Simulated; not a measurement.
# Fe (P6_3/mmc): which magnetic order lies lowest, part 3 of 3

Which of a few magnetic orders of Fe (P6_3/mmc) is lowest at one geometry? The run doesn't test whether this is the element's stable form.

DFT PBE, scalar-relativistic, plane waves, PAW. The steps go on from the part before.

## 9. Relaxing the chosen order

This is Fe in the hcp structure; at room conditions it is bcc.

Input file input.yaml:

```yaml
crystal:
  lattice:
    - [-2.4610419413, 0.0, 0.0]
    - [0.0, 0.0, -3.8874735097]
    - [1.0e-10, -4.262649682, 0.0]
  atoms:
    - { symbol: Fe, position: [0.0, -0.25, -0.3333333333], spin: 1.1 }
    - { symbol: Fe, position: [-0.5, -0.75, -0.1666666667], spin: -1.1 }
    - { symbol: Fe, position: [0.5, -0.25, 0.1666666667], spin: -1.1 }
    - { symbol: Fe, position: [0.0, -0.75, 0.3333333333], spin: 1.1 }
basis:
  ecutwfc: 420
  ecutrho_ratio: 4
kpoints:
  mp_grid: { grid: [18, 12, 10] }
hamiltonian:
  xc: pbe
scf:
  occupations: { method: gaussian, width: 0.05 }
  lower_state_search: "off"
output:
  forces: true
  stress: true
  eigenvalues: true
  populations: true
magnetization:
  spin_polarized: true
relax:
  f_tol: 0.01
  max_steps: 30
  cell: { stress_tol: 0.05 }
checkpoint:
  read: start.run
  write: ck
  compress: false
  write_wavefunctions: false
  write_every: 100000
```

It reads its starting density from start.run, saved by an earlier run on this cell.

Command:

```sh
dft run input.yaml --threads 1 --pin off --max-ram 2560MiB --backend cpu --events-out ev --progress --plain --runs-dir out
```

What it wrote:

```text
Warning: checkpoint.read: spin seed differs: saved 66c25fb7b11b…, current 850fc95d9617…; the loaded state replaces the seed-built initial guess (but the starting_ns of a DFT+U solve that opens without the state's occupation matrices), so the run may converge into the producing seed's basin, or, where the symmetry group that follows from this deck's starting moments and starting_ns does not hold the saved magnetisation, lose that magnetisation at its first build. Where atoms have moved since the state was saved, this difference can also decide whether moments are moved with them. A self-consistent run of this deck without the state starts from its starting moments and, under a DFT+U term, its starting_ns
Warning: RAYON_NUM_THREADS=1 ignored (pool sized by the plan → 1); use --threads N
Engine: dft, x86_64-unknown-linux-gnu
Pseudopotentials: kind: paw
Pseudopotential: Fe, paw, valence charge 16, recommended cutoff 420 eV (normal), Fe.paw
Functional definition: PBE
  parameter kappa = 0.804
  parameter beta = 0.06672455060314922
  exchange = pbe_x(kappa = kappa, mu = beta*pi^2/3)
  correlation = pbe_c(beta = beta)
Crystal: 4 atoms, lattice volume = 40.782 Å³
Basis set: ecut = 420 eV, 807 PW (Γ), exchange–correlation on 36×54×60 points (8 copies of the dense FFT grid, shifted against one another)
Bands: 42, of which v1, the nominal top of the filled ones, is band 32 counted from 1 (31 counted from 0)
Symmetry: 8 space group operations
Space group: Pmma (ITA 51), of the structure as read, at distance tolerance 3.4e-5 Å
Magnetic group: BNS 51.301 (UNI 399), of the structure as read, at distance tolerance 3.4e-5 Å
k-points: 420 of 2160
Non-local potential: Fe, projectors of the file, l = 0: 3, l = 1: 2, l = 2: 3, l = 3: 1
PAW form: soft (Blöchl's): semilocal exchange-correlation on the pseudo side does not see the compensation charge
PAW one-centre angular grid: Fe, 590 points (default); XC on 64 Gauss nodes
Initial density: read from a saved state, or passed on in memory by an earlier SCF of this step, an earlier step, the calling program or the single point that the run made first
Stability of the state it starts from, as read at its close in the collinear treatment: not read negative (Ritz values of 1 − χ₀K, real part plus size of imaginary part, from 0.24 to 0.26, by its mixing steps under the symmetry group of the SCF that read it); its run was given moments
Starting moments: Σ|m| = 4.4 μB on 4 of 4 sites; this step starts from the density that it was given
Initial wavefunctions: pseudopotential atomic-orbital guess
Functional: x = pbe(κ = 0.804, μ = 0.2195149727645171), c = pbe(β = 0.06672455060314922)
the translation (0.5, 0, 0.5) carries every atom to within crystal.symmetry.tolerance of an atom of its element with the starting moment reversed, but both spin channels are solved: the run starts from a saved state that isn't shown to keep it, or this solve from the single point that its walk made first
iter 1 solved again at ethr=3.08e-8 eV; its pass at ethr=3.10e-3 eV (dr2=1.97e-5 eV) is discarded
SCF iter   1: F=—  HF=-17921.720261 eV  |F-HF|=—  |Δ(HF+E_count)|=         —  Δρ=3.80e-4 (↑3.80e-4 ↓3.80e-4)  dr2=2.28e-5  dr2_m=3.23e-5  M=-0.000 μB ∫|m|=4.124 μB  β_m=0.30  ethr=3.08e-8  ⟨swp⟩=3.1  Hψ=213399  notcnv=0
preconditioner: auto → Kerker (q_TF=auto, 2.941 Å⁻¹)  [metal: Δε(μ)=0.006 eV  Ē_g=6.262 eV  σ=0.050 eV  W_gap=0.07  n_scr=10 (ndim 8)  ℏωp=32.9 eV  f_vac=0.000  D(μ)=3.23/eV (n_scr^D=38)]
spin=Collinear: Kerker preconditioning applied to the charge; magnetization (m = ρ↑ − ρ↓) channel mixes plain (no charge-response kernel on spin).
SCF iter   2: F=—  HF=-17921.720261 eV  |F-HF|=—  |Δ(HF+E_count)|=   9.84e-8  Δρ=2.98e-4 (↑2.98e-4 ↓2.98e-4)  dr2=8.48e-6  dr2_m=2.47e-5  M=0.000 μB ∫|m|=4.122 μB  β_m=0.65  ethr=3.08e-8  ⟨swp⟩=1.0  Hψ=35280  notcnv=0
SCF iter   3: F=—  HF=-17921.720271 eV  |F-HF|=—  |Δ(HF+E_count)|=   1.02e-5  Δρ=1.69e-4 (↑1.68e-4 ↓1.69e-4)  dr2=2.50e-6  dr2_m=9.58e-6  M=-0.000 μB ∫|m|=4.115 μB  β_m=0.82  ethr=1.32e-8  ⟨swp⟩=2.0  Hψ=48775  notcnv=0
SCF iter   4: F=—  HF=-17921.720275 eV  |F-HF|=—  |Δ(HF+E_count)|=   4.12e-6  Δρ=1.16e-4 (↑1.16e-4 ↓1.08e-4)  dr2=4.07e-6  dr2_m=3.00e-6  M=0.000 μB ∫|m|=4.110 μB  β_m=0.91  ethr=3.91e-9  ⟨swp⟩=2.0  Hψ=62346  notcnv=0
SCF iter   5: F=—  HF=-17921.720277 eV  |F-HF|=—  |Δ(HF+E_count)|=   1.25e-6  Δρ=1.03e-4 (↑4.05e-5 ↓1.03e-4)  dr2=4.03e-6  dr2_m=1.21e-6  M=-0.000 μB ∫|m|=4.104 μB  β_m=0.96  ethr=3.91e-9  ⟨swp⟩=2.0  Hψ=59656  notcnv=0
SCF iter   6: F=—  HF=-17921.720288 eV  |F-HF|=—  |Δ(HF+E_count)|=   1.15e-5  Δρ=4.23e-4 (↑4.23e-4 ↓3.74e-4)  dr2=2.63e-4  dr2_m=6.45e-7  M=0.001 μB ∫|m|=4.101 μB  β_m=0.51  ethr=3.91e-9  ⟨swp⟩=2.1  Hψ=59106  notcnv=0  recentre
SCF iter   7: F=—  HF=-17921.720277 eV  |F-HF|=—  |Δ(HF+E_count)|=   1.09e-5  Δρ=2.23e-5 (↑1.65e-5 ↓2.23e-5)  dr2=9.21e-8  dr2_m=9.36e-8  M=-0.000 μB ∫|m|=4.100 μB  β_m=0.78  ethr=1.56e-10  ⟨swp⟩=4.1  Hψ=173474  notcnv=0
SCF iter   8: F=-17921.720277 eV  HF=-17921.720277 eV  |F-HF|=1.21e-9  |Δ(HF+E_count)|=   1.14e-7  Δρ=2.11e-6 (↑2.11e-6 ↓2.09e-6)  dr2=1.04e-9  dr2_m=8.77e-10  M=0.000 μB ∫|m|=4.098 μB  ethr=1.44e-10  ⟨swp⟩=4.9  Hψ=130965  notcnv=0
SCF 1 converged in 8 iterations: F = -17921.720277 eV  dr2 = 1.04e-9
relax step   1: F+E_penalty+E_count = -17921.72027718 eV  Δ(F+E_penalty+E_count) = +0.000e0 eV  max|allowed force component| = 1.805e-1 eV/Å  Δτ_max = 0.0000 Å  P = +6.046 GPa  Ω = 40.782 Å³  (8 SCF iters, dr2 threshold 1.00e-7 eV, accepted)
[... from here on, the SCF cycles and remarks between the steps are left out ...]
relax step   2: F+E_penalty+E_count = -17921.75594419 eV  Δ(F+E_penalty+E_count) = -3.567e-2 eV  max|allowed force component| = 1.278e-1 eV/Å  Δτ_max = 0.0098 Å  P = +4.072 GPa  Ω = 41.257 Å³  energy of the carried Pulay correction = -3.215e-4 eV  (9 SCF iters, dr2 threshold 4.00e-7 eV, accepted)
relax step   3: F+E_penalty+E_count = -17921.78072314 eV  Δ(F+E_penalty+E_count) = -2.478e-2 eV  max|allowed force component| = 1.256e-2 eV/Å  Δτ_max = 0.0217 Å  P = -0.037 GPa  Ω = 42.260 Å³  energy of the carried Pulay correction = -9.879e-4 eV  (10 SCF iters, dr2 threshold 4.00e-7 eV, accepted)
relax step   4: F+E_penalty+E_count = -17921.78108144 eV  Δ(F+E_penalty+E_count) = -3.583e-4 eV  max|allowed force component| = 6.198e-4 eV/Å  Δτ_max = 0.0023 Å  P = -0.212 GPa  Ω = 42.259 Å³  energy of the carried Pulay correction = -9.874e-4 eV  (7 SCF iters, dr2 threshold 4.00e-7 eV, accepted)
relax step   5: F+E_penalty+E_count = -17921.78115878 eV  Δ(F+E_penalty+E_count) = -7.734e-5 eV  max|allowed force component| = 5.163e-4 eV/Å  Δτ_max = 0.0000 Å  P = +0.023 GPa  Ω = 42.216 Å³  energy of the carried Pulay correction = -9.591e-4 eV  (7 SCF iters, dr2 threshold 4.00e-7 eV, accepted)
relax step   6: F+E_penalty+E_count = -17921.78258036 eV  Δ(F+E_penalty+E_count) = -1.422e-3 eV  max|allowed force component| = 4.416e-4 eV/Å  Δτ_max = 0.0000 Å  P = +0.109 GPa  Ω = 42.216 Å³  stress off target by 1.64e-1 GPa  SCF on the basis re-selected at this cell (its energy is not comparable with the rows above)  (10 SCF iters)
relax step   7: F+E_penalty+E_count = -17921.78257601 eV  Δ(F+E_penalty+E_count) = +4.356e-6 eV  max|allowed force component| = 2.255e-5 eV/Å  Δτ_max = 0.0002 Å  P = +0.000 GPa  Ω = 42.243 Å³  energy of the carried Pulay correction = -1.711e-5 eV  (7 SCF iters, dr2 threshold 6.71e-8 eV, accepted)
relax step   8: F+E_penalty+E_count = -17921.78257604 eV  Δ(F+E_penalty+E_count) = -3.102e-8 eV  max|allowed force component| = 3.272e-5 eV/Å  Δτ_max = 0.0000 Å  P = -0.000 GPa  Ω = 42.243 Å³  energy of the carried Pulay correction = -1.710e-5 eV  (6 SCF iters, accepted)
relax step   9: F+E_penalty+E_count = -17921.78259412 eV  Δ(F+E_penalty+E_count) = -1.808e-5 eV  max|allowed force component| = 3.054e-5 eV/Å  Δτ_max = 0.0000 Å  P = -0.001 GPa  Ω = 42.243 Å³  stress off target by 1.26e-3 GPa  SCF on the basis re-selected at this cell (its energy is not comparable with the rows above)  (5 SCF iters)
basis re-selected at this cell: Δ(F+E_penalty+E_count) = -1.808e-5 eV, ΔP = -0.000 GPa vs the last step (what re-selecting the basis moved, of the pressure what is left beyond the Pulay correction that the steps carried, after the strain that the cell walked since its last selection, with what the two solves' SCF thresholds leave and, on support functions, any second-order correction that the steps lacked; it is no measure of the basis error at this ecutwfc). This SCF's stress stands 1.26e-3 GPa from its target on what of the cell is left free (relax.cell.stress_tol is 5.00e-2 GPa) and its largest allowed force component is 3.05e-5 eV/Å (relax.f_tol is 1.00e-2 eV/Å): within both
SCF converged after 5 iterations
Magnetization: 0.0000 μB (32.0000 up, 32.0000 down)
Absolute magnetization: 5.3234 μB (∫|ρ↑−ρ↓|)
Spin contamination: 1.7738 ħ² per cell (⟨S²⟩ above its minimum at these occupations)
Per-site moments (μB) at R_I (Å): [(1.2869015809749487, 1.000428488345758), (-1.2869012890075182, 1.0004294026462472), (-1.2869012890075178, 1.0004294026462472), (1.2869015809749487, 1.000428488345758)]
Free energy (F): -17921.782594 eV
Harris-Foulkes:  -17921.782594 eV  (|F-HF|=2.55e-11)
Internal energy: -17921.778742 eV  (E = F + TS)
E sigma→0 (E₀):  -17921.780668 eV
Entropy (-TS):   -0.003852 eV (-0.963 meV/atom)
Fermi energy:    20.348129 eV
--- Per-component energies (eV) ---
  E_band       = -755.775743
  E_kinetic    = 1414.026600
  E_local      = -7882.301039  (includes V_loc(G=0)·N_el)
  E_nonlocal   = 858.405463
  E_hartree    = 3325.262311
  E_xc         = -476.230215
  E_vxc        = -613.589581  (∫ρ·V_xc dr)
  E_paw        = -5456.585488  (= ΣΔE_a)
  E_vpaw       = -1182.844469  (= ΣTr[D̂ρ^β])
  E_aug_tail   = 0.003191  (compensation charges beyond the density's cutoff)
  E_ewald      = -9704.359564
  E_smearing   = -0.003852  (= −TS)
  E_closure    = -0.000000  (closes the sum)
  Σ components = -17921.782594   (vs F -17921.782594, Δ=0.00e0)
--- Forces (eV/Å), atoms counted from 1 ---
  atom   1  Fe     0.00000000    -0.00003054     0.00000000
  atom   2  Fe    -0.00000000    -0.00000049    -0.00000000
  atom   3  Fe     0.00000000     0.00000049     0.00000000
  atom   4  Fe    -0.00000000     0.00003054    -0.00000000
  max |Σ_I F_I| component: 6.78e-21 eV/Å
--- Stress (GPa, compression-positive) ---
       -0.001264      -0.000000      -0.000000
       -0.000000      -0.000090       0.000000
       -0.000000       0.000000      -0.000412
  P = ⅓ Tr σ = -0.0006 GPa (-0.006 kbar)
--- Band table (eV; the first three rows and the last of 840) ---
  k-point 0 ↑: bands = ["-67.5761", "-67.5326", "-66.0987", "-66.0587", "-33.7175", "-33.6862", "-33.6006", "-33.4985", "-33.4508", "-33.4173", "-32.2528", "-32.1820", "-32.0879", "-32.0453", "-31.9930", "-31.9687", "11.3708", "15.3761", "15.8603", "15.9337", "16.3160", "17.8310", "18.4059", "18.4205", "18.4373", "18.6908", "18.7648", "19.0086", "19.0641", "19.0670", "19.3343", "19.4020", "20.5111", "21.1318", "21.1924", "21.2768", "21.5562", "21.7059", "22.9576", "24.4651", "28.4917", "31.0454"]
[... 3 lines left out ...]
--- Relaxed structure (7 steps of the walk, 7 accepted, 2 SCFs on fresh bases) ---
  F+E_penalty+E_count = -17921.78259412 eV   max|allowed force component| = 3.054e-5 eV/Å   (the final SCF, on the basis selected at the relaxed cell)
  cell:  # Å, volume = 42.2425 Å³
    - [-2.4365374414953593, -2.858008073926632e-11, 5.421981533611592e-34]
    - [8.56458771721041e-34, 0.0, -3.964443431533685]
    - [5.1296162418456036e-11, -4.373151408417037, -1.1015621966091998e-44]
  atoms:
    - { symbol: Fe, position: [-8.787662741552336e-35, -0.25, -0.3402272152718951] }
    - { symbol: Fe, position: [-0.5, -0.7500000000000001, -0.15977322454800297] }
    - { symbol: Fe, position: [0.5, -0.25, 0.15977322454800297] }
    - { symbol: Fe, position: [-2.6362988224657013e-34, -0.7500000000000001, 0.3402272152718951] }
--- Löwdin populations: 4 sites ---
  site symbol       q [e]    m [muB]
     0     Fe     15.8024     1.3177
     1     Fe     15.8024    -1.3177
     2     Fe     15.8024    -1.3177
     3     Fe     15.8024     1.3177
  spilling = 0.012349 (of n_electrons = 64.000000)
```

Run time: 14 min. Hardware: 1 thread of Intel Xeon at 2.70GHz, shared host; peak memory 1.2 GiB.

Step by step:

```csv
step,energy from step 1 (meV/atom),largest force component (eV/Å),pressure (GPa),volume (Å³/atom)
1,0.0,0.180,6.05,10.195
2,-8.9,0.128,4.07,10.314
3,-15.1,0.013,-0.04,10.565
4,-15.2,0.001,-0.21,10.565
5,-15.2,0.001,0.02,10.554
6,-15.6,0.000,0.11,10.554
7,-15.6,0.000,0.00,10.561
8,-15.6,0.000,0.00,10.561
9,-15.6,0.000,0.00,10.561
```

Step 1 is the start. Step 6 repeats a cell on a basis chosen anew, so the energy can jump there without a move. Step 9 repeats the geometry before it on a plane-wave basis chosen anew for the final cell, which leaves the energy as it was. The run keeps the 8 symmetry operations that it found, so it can't reach a distortion that breaks them.

This gives: volume 10.561 Å³/atom, pressure 0.00 GPa, metallic, moments in the atoms' spheres Fe 1.29, -1.29 μB.

## 10. Outcome

What follows sums up all 3 parts.

| quantity | value |
| --- | --- |
| orders tried | 5 |
| lowest | antiferromagnetic, propagation vector (0, 1/2, 0) |
| largest moment there | 1.00 μB |
| next above it | no spin polarisation, 22.5 meV/atom |
| volume in the chosen order | 10.56 Å³/atom at 0.00 GPa |

Of the orders that kept their pattern, the lowest is: antiferromagnetic, propagation vector (0, 1/2, 0). The next lies 22.5 meV/atom higher. Where the order wasn't kept, moments died or turned during the run, so that row belongs to another state than the one started. Under stress at this geometry, and so lower once relaxed: antiferromagnetic, propagation vector (0, 1/2, 0) (6.2 GPa). Only these orders were tried, at zero temperature; the one found in experiment may not be among them. A run loses the moments it was seeded with; other starts can end magnetic.
